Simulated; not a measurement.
**C₃H₇BS: how energies converge with the basis set**

Aim: see how fast density functionals converge with the basis set for C₃H₇BS.

The runs use an electronic-structure code, Gaussian basis; one geometry, several basis sets.

Levels to be run: PBE0-D4/def2-SVP; ωB97M-V/def2-SVP; PBE0-D4/def2-QZVPP; ωB97M-V/def2-QZVPP; the functionals' def2-TZVPP values are taken from earlier runs.

### 1 Structure used throughout

An earlier PBE0-D4 in a triple-zeta def2 set relaxation fixed the geometry.

12 atoms, charge 0, spin multiplicity 1.

Atoms are counted from 1 here; the program's logs count them from 0.

Bond lengths: B1–C2 1.558 Å, B1–S5 2.078 Å, B1–H6 1.199 Å, B1–H7 1.198 Å, C2–C3 1.491 Å, C2–C4 1.468 Å, C2–S5 1.861 Å, C3–H8 1.095 Å, C3–H9 1.093 Å, C3–H10 1.090 Å, C4–S5 1.829 Å, C4–H11 1.085 Å, C4–H12 1.087 Å. Angles: C2–B1–S5 59.5°, C2–B1–H6 118.9°, C2–B1–H7 118.2°, S5–B1–H6 107.3°, S5–B1–H7 112.4°, H6–B1–H7 121.2°, B1–C2–C3 129.2°, B1–C2–C4 108.5°, B1–C2–S5 74.3°, C3–C2–C4 121.9°, C3–C2–S5 119.9°, C4–C2–S5 65.4°, C2–C3–H8 108.3°, C2–C3–H9 112.5°, C2–C3–H10 110.9°, H8–C3–H9 108.1°, H8–C3–H10 107.6°, H9–C3–H10 109.3° and more.

Geometry (Å):

| atom | x (Å) | y (Å) | z (Å) |
| --- | --- | --- | --- |
| B1 | -0.8543 | 1.2860 | -0.2507 |
| C2 | -0.0533 | 0.0004 | 0.1152 |
| C3 | 1.1872 | -0.1359 | 0.9303 |
| C4 | -0.6185 | -1.1305 | -0.6319 |
| S5 | 0.0645 | 0.1581 | -1.7352 |
| H6 | -2.0379 | 1.2030 | -0.4201 |
| H7 | -0.3238 | 2.3486 | -0.0912 |
| H8 | 0.8976 | -0.3746 | 1.9591 |
| H9 | 1.8412 | -0.9331 | 0.5681 |
| H10 | 1.7420 | 0.8023 | 0.9532 |
| H11 | -1.6982 | -1.2110 | -0.7103 |
| H12 | -0.0695 | -2.0683 | -0.6524 |

### 2 PBE0-D4 in def2-SVP

Contents of in.yaml:

```yaml
crystal:
  periodic: [false, false, false]
  atoms:
    - {symbol: B, position_ang: [-0.854254, 1.285965, -0.250711]}
    - {symbol: C, position_ang: [-0.053337, 0.000362, 0.115170]}
    - {symbol: C, position_ang: [1.187196, -0.135906, 0.930290]}
    - {symbol: C, position_ang: [-0.618519, -1.130526, -0.631900]}
    - {symbol: S, position_ang: [0.064467, 0.158084, -1.735198]}
    - {symbol: H, position_ang: [-2.037938, 1.203004, -0.420142]}
    - {symbol: H, position_ang: [-0.323821, 2.348640, -0.091210]}
    - {symbol: H, position_ang: [0.897591, -0.374581, 1.959141]}
    - {symbol: H, position_ang: [1.841165, -0.933096, 0.568142]}
    - {symbol: H, position_ang: [1.741963, 0.802273, 0.953214]}
    - {symbol: H, position_ang: [-1.698171, -1.211049, -0.710342]}
    - {symbol: H, position_ang: [-0.069546, -2.068270, -0.652355]}
basis:
  gaussian: {orbitals: def2-SVP}
hamiltonian: {xc: pbe0, dispersion: d4}
output: {orbitals: {seedname: orbitals}}
```

Standard output:

```text
Functional definition: PBE0
  name "PBE0"
  cite "Adamo & Barone, J. Chem. Phys. 110, 6158 (1999) doi:10.1063/1.478522"
  cite "Perdew, Burke & Ernzerhof, Phys. Rev. Lett. 77, 3865 (1996) doi:10.1103/PhysRevLett.77.3865"
  parent pbe
  parameter a = 0.25
  parameter kappa = 0.804
  parameter beta = 0.06672455060314922
  exchange = (1 - a)*pbe_x(kappa = kappa, mu = beta*pi^2/3) + a*exact_x
  correlation = pbe_c(beta = beta)
1242 factors; their error is unknown
mean field evaluation 1: about -14713.4292 eV, gradient 5.4e1 eV
mean field evaluation 2: about -14704.3573 eV, gradient 7.8e1 eV
mean field evaluation 4: about -14721.2586 eV, gradient 4.3e0 eV
mean field evaluation 8: about -14721.3036 eV, gradient 2.7e-2 eV
mean field evaluation 16: about -14721.3451 eV, gradient 3.9e-5 eV
mean field -14721.34512603 eV, -540.9994548954 hartree, gradient 3.9e-5 eV, S^2 0.000000; 0 other end points of the search recorded, 0 dependent functions left out
reference -14721.34515265 eV, -540.9994558736 hartree; 23, 23 occupied and 86, 86 virtual orbitals, 1242 factors
Total energy: -14721.57729160 eV, -541.0079868229 hartree
```

Wall time 1.1 s (4 threads, shared host).

### 3 ωB97M-V in def2-SVP

in.yaml: that of step 2 with these lines changed.

```diff
@@ -17,3 +17,3 @@
   gaussian: {orbitals: def2-SVP}
-hamiltonian: {xc: pbe0, dispersion: d4}
+hamiltonian: {xc: {name: wB97M-V}}
 output: {orbitals: {seedname: orbitals}}
```

Standard output:

```text
Functional definition: wB97M-V
  name "wB97M-V"
  cite "Mardirossian & Head-Gordon, J. Chem. Phys. 144, 214110 (2016) doi:10.1063/1.4952647"
  cite "Becke, J. Chem. Phys. 107, 8554 (1997) doi:10.1063/1.475007"
  cite "Vydrov & Van Voorhis, J. Chem. Phys. 133, 244103 (2010) doi:10.1063/1.3521275"
  # Of w^i u^j: cxij and so on, Table III.
  parameter omega = 0.3/bohr
  parameter cx = 0.15
  parameter cx01 = 1.007
  parameter cx10 = 0.259
  parameter css00 = 0.443
  parameter css04 = -1.437
  parameter css10 = -4.535
  parameter css20 = -3.390
  parameter css43 = 4.278
  parameter cos00 = 1.000
  parameter cos10 = 1.358
  parameter cos20 = 2.924
  parameter cos21 = -8.812
  parameter cos60 = -1.390
  parameter cos61 = 9.142
  parameter b = 6.0
  parameter c = 0.01
  gx(w, u) = 1 - cx + cx01*u + cx10*w
  gss(w, u) = css00 + css04*u^4 + css10*w + css20*w^2 + css43*w^4*u^3
  gos(w, u) = cos00 + cos10*w + (cos20 + cos21*u)*w^2 + (cos60 + cos61*u)*w^6
  exchange = spin_sum(e_x_unif_sr(omega)*gx(b97_w, b97_u_x)) + cx*exact_x_sr(omega) + exact_x_lr(omega)
  correlation = spin_sum(e_c_pw_mod_same_spin*gss(b97_w, b97_u_same))
      + integral(e_c_pw_mod_opposite_spin*gos(b97_w_opposite, b97_u_opposite)) + vv10(b, c)
1239 factors; their error is unknown
327 factors; integrals over basis functions are off by at most 1.1e-5 eV
mean field evaluation 1: about -14724.1420 eV, gradient 3.3e1 eV
mean field evaluation 2: about -14725.0884 eV, gradient 2.8e1 eV
mean field evaluation 4: about -14727.0550 eV, gradient 1.4e0 eV
mean field evaluation 8: about -14727.0644 eV, gradient 2.3e-1 eV
mean field evaluation 16: about -14727.0645 eV, gradient 5.2e-5 eV
mean field -14727.06449409 eV, -541.2096377950 hartree, gradient 5.2e-5 eV, S^2 0.000000; 0 other end points of the search recorded, 0 dependent functions left out
reference -14727.06453560 eV, -541.2096393205 hartree; 23, 23 occupied and 86, 86 virtual orbitals, 1239 factors
Total energy: -14727.06453560 eV, -541.2096393205 hartree
```

Run time: 4.2 s. Hardware: 4 threads, shared host; peak memory 0.33 GiB.

### 4 PBE0-D4 in def2-QZVPP

in.yaml: that of step 3 with these lines changed.

```diff
@@ -16,4 +16,4 @@
 basis:
-  gaussian: {orbitals: def2-SVP}
-hamiltonian: {xc: {name: wB97M-V}}
+  gaussian: {orbitals: "def2-QZVPP.json"}
+hamiltonian: {xc: pbe0, dispersion: d4}
 output: {orbitals: {seedname: orbitals}}
```

Standard output:

```text
Functional definition: PBE0
  name "PBE0"
  cite "Adamo & Barone, J. Chem. Phys. 110, 6158 (1999) doi:10.1063/1.478522"
  cite "Perdew, Burke & Ernzerhof, Phys. Rev. Lett. 77, 3865 (1996) doi:10.1103/PhysRevLett.77.3865"
  parent pbe
  parameter a = 0.25
  parameter kappa = 0.804
  parameter beta = 0.06672455060314922
  exchange = (1 - a)*pbe_x(kappa = kappa, mu = beta*pi^2/3) + a*exact_x
  correlation = pbe_c(beta = beta)
1528 factors; their error is unknown
mean field evaluation 1: about -14716.3953 eV, gradient 7.4e1 eV
mean field evaluation 2: about -14691.1014 eV, gradient 1.2e2 eV
mean field evaluation 4: about -14729.7102 eV, gradient 8.8e0 eV
mean field evaluation 8: about -14729.8841 eV, gradient 1.1e-1 eV
mean field evaluation 16: about -14729.8945 eV, gradient 1.7e-4 eV
mean field -14729.89453088 eV, -541.3136397287 hartree, gradient 3.2e-5 eV, S^2 0.000000; 0 other end points of the search recorded, 0 dependent functions left out
reference -14729.89457285 eV, -541.3136412710 hartree; 23, 23 occupied and 485, 485 virtual orbitals, 1528 factors
Total energy: -14730.12671180 eV, -541.3221722203 hartree
```

Run time: 10 s. Hardware: 4 threads, shared host; peak memory 1.9 GiB.

### 5 ωB97M-V in def2-QZVPP

in.yaml: that of step 4 with these lines changed.

```diff
@@ -17,3 +17,3 @@
   gaussian: {orbitals: "def2-QZVPP.json"}
-hamiltonian: {xc: pbe0, dispersion: d4}
+hamiltonian: {xc: {name: wB97M-V}}
 output: {orbitals: {seedname: orbitals}}
```

Standard output:

```text
Functional definition: wB97M-V
  name "wB97M-V"
  cite "Mardirossian & Head-Gordon, J. Chem. Phys. 144, 214110 (2016) doi:10.1063/1.4952647"
  cite "Becke, J. Chem. Phys. 107, 8554 (1997) doi:10.1063/1.475007"
  cite "Vydrov & Van Voorhis, J. Chem. Phys. 133, 244103 (2010) doi:10.1063/1.3521275"
  # Of w^i u^j: cxij and so on, Table III.
  parameter omega = 0.3/bohr
  parameter cx = 0.15
  parameter cx01 = 1.007
  parameter cx10 = 0.259
  parameter css00 = 0.443
  parameter css04 = -1.437
  parameter css10 = -4.535
  parameter css20 = -3.390
  parameter css43 = 4.278
  parameter cos00 = 1.000
  parameter cos10 = 1.358
  parameter cos20 = 2.924
  parameter cos21 = -8.812
  parameter cos60 = -1.390
  parameter cos61 = 9.142
  parameter b = 6.0
  parameter c = 0.01
  gx(w, u) = 1 - cx + cx01*u + cx10*w
  gss(w, u) = css00 + css04*u^4 + css10*w + css20*w^2 + css43*w^4*u^3
  gos(w, u) = cos00 + cos10*w + (cos20 + cos21*u)*w^2 + (cos60 + cos61*u)*w^6
  exchange = spin_sum(e_x_unif_sr(omega)*gx(b97_w, b97_u_x)) + cx*exact_x_sr(omega) + exact_x_lr(omega)
  correlation = spin_sum(e_c_pw_mod_same_spin*gss(b97_w, b97_u_same))
      + integral(e_c_pw_mod_opposite_spin*gos(b97_w_opposite, b97_u_opposite)) + vv10(b, c)
1500 factors; their error is unknown
412 factors; integrals over basis functions are off by at most 7.4e-6 eV
mean field evaluation 1: about -14730.0714 eV, gradient 4.9e1 eV
mean field evaluation 2: about -14730.5701 eV, gradient 4.7e1 eV
mean field evaluation 4: about -14735.7975 eV, gradient 1.9e0 eV
mean field evaluation 8: about -14735.8119 eV, gradient 5.2e-2 eV
mean field evaluation 16: about -14735.8128 eV, gradient 1.4e-4 eV
mean field -14735.81283213 eV, -541.5311332882 hartree, gradient 8.6e-5 eV, S^2 0.000000; 0 other end points of the search recorded, 0 dependent functions left out
reference -14735.81289779 eV, -541.5311357009 hartree; 23, 23 occupied and 485, 485 virtual orbitals, 1500 factors
Total energy: -14735.81289779 eV, -541.5311357009 hartree
```

It took 22 s on 4 threads, shared host; peak memory 2.3 GiB.

### 6 Functionals by basis

The def2-TZVPP values come from earlier runs at the same geometry.

| functional | basis | functions | energy (eV) | from the largest (eV) | HOMO (eV) | LUMO (eV) |
| --- | --- | --- | --- | --- | --- | --- |
| PBE0-D4 | def2-SVP | 109 | -14721.5773 | 8.549 | -7.56 | -0.15 |
| PBE0-D4 | def2-TZVPP | 264 | -14729.5762 | 0.551 | -7.58 | -0.40 |
| PBE0-D4 | def2-QZVPP | 508 | -14730.1267 | 0.000 | -7.59 | -0.49 |
| ωB97M-V | def2-SVP | 109 | -14727.0645 | 8.748 | -9.71 | 2.05 |
| ωB97M-V | def2-TZVPP | 264 | -14735.2925 | 0.520 | -9.75 | 1.66 |
| ωB97M-V | def2-QZVPP | 508 | -14735.8129 | 0.000 | -9.76 | 1.36 |

### 7 Results

| quantity | value |
| --- | --- |
| PBE0-D4: double and triple zeta above quadruple | 8.55, 0.55 eV |
| ωB97M-V: double and triple zeta above quadruple | 8.75, 0.52 eV |

PBE0-D4 gains 8.00 eV from double to triple zeta, then 0.55 eV more. Total energies overstate the basis error of differences, where much of it tends to cancel. The LUMO of ωB97M-V is positive and keeps falling with the basis (2.05 to 1.36 eV): an unbound level that the basis holds in place.

For PBE0-D4 the largest set took about 9 times as long as the smallest (10 s against 1.1 s).
